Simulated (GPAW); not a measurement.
Crystal: YCuF5.

```
Y Cu F
1.0
    -2.11615    3.47550    4.03327
     2.11615   -3.47550    4.03327
     2.11615    3.47550   -4.03327
Y Cu F
1 1 5
Direct
  0.50000 0.50000 0.00000
  0.00000 0.00000 0.00000
  0.50000 0.00000 0.50000
  0.77434 0.77434 0.00000
  0.22565 0.22565 0.00000
  0.18689 0.50000 0.68689
  0.81311 0.50000 0.31311
```

The cell comes from a database or a generator and needn't be the stable form of this composition.

Base run:

* Program: GPAW 26.7.0
* Functional: LDA
* Potentials or basis: the program's PAW data sets (release 1.2.1) made for this functional
* Cutoff: 800 eV
* Basis: pw
* k mesh: 5 × 5 × 5
* Occupations: fermi-dirac, width 0.05 eV
* Spin: no spin polarisation

Its results: pressure -8.3 GPa; largest force 0.177 eV/Å.

Task: The run is repeated on the same cell with these changes: cutoff from 800 eV to 600 eV. What comes out?

Result: Pressure -7.1 GPa; largest force 0.171 eV/Å.

Caveats: with this Cu data set, volumes or pressures lay over 1.5 % or 2 GPa off other programs in two to four cells of ten; an odd number of electrons without spin polarisation forces a metal; a magnetic or distorted state may lie lower; the run has no spin polarisation; the cutoff is short for stress and forces, so pressures can be off by a GPa or more (some runs).

Not every run made on this cell is shown here.

Wall time of the runs with 7 atoms in the input: LDA single point, 3 min on one thread of Arm Neoverse V1; LDA band structure, 10 min on one thread of Intel Xeon Platinum 8488C (Sapphire Rapids). This isn't a like-for-like benchmark. The hosts were shared with other jobs.
